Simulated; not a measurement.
Crystal: TiNbB2.

```
Nb Ti B
1.0
     3.10046    0.00000    0.00000
     0.00000    1.64839    4.33210
     0.00000   -1.64839    4.33210
Nb Ti B
1 1 2
Cartesian
  1.5502 0.0000 7.3958
  0.0000 0.0000 1.2521
  0.0000 0.0000 3.8423
  1.5502 0.0000 4.8382
```

The cell comes from a database or a generator and needn't be the stable form of this composition.

Base run:

```yaml
Program: an electronic-structure code
Functional: PBEsol
Potentials_or_basis: built-in PAW
Cutoff: 420 eV
Density_cutoff: 1680 eV
k_mesh: 9 × 9 × 9
Occupations: fermi-dirac, width 0.05 eV
Spin: no spin polarisation
Hubbard_terms: Nb d U = 1 eV, Ti d U = 1 eV
```

Its results: band gap on the k mesh none (metal or under the smearing width); pressure -5.3 GPa; largest force 0.147 eV/Å.

Problem. The run is repeated on the same cell with these changes: hubbard terms from Nb d U = 1 eV, Ti d U = 1 eV to Nb d U = 4 eV, Ti d U = 4 eV. What comes out?

Solution. Band gap on the k mesh none (metal or under the smearing width); pressure -2.9 GPa; largest force 0.121 eV/Å.

Caveats: U without spin polarisation on a metal has little footing; the PAW data sets come from PBE, with cores solved anew for the run's functional, which leaves a small shift of forces and pressure; the U is typed as a test and isn't derived for this compound; the density of states is complete only up to the lowest level of the last band computed.

Not every run made on this cell is shown here.

Run times: of two timed runs behind this (inputs of 4 atoms), the shorter needed 11 s of wall time and the longer 12 s, on 2 threads of AMD EPYC 9R45 (Zen 5). Launch command: `dft run input.yaml --threads 2 --pin off --max-ram 5632MiB --backend cpu --events-out ev --progress --plain --runs-dir out`. The hosts were shared with other jobs. The program was a development build.
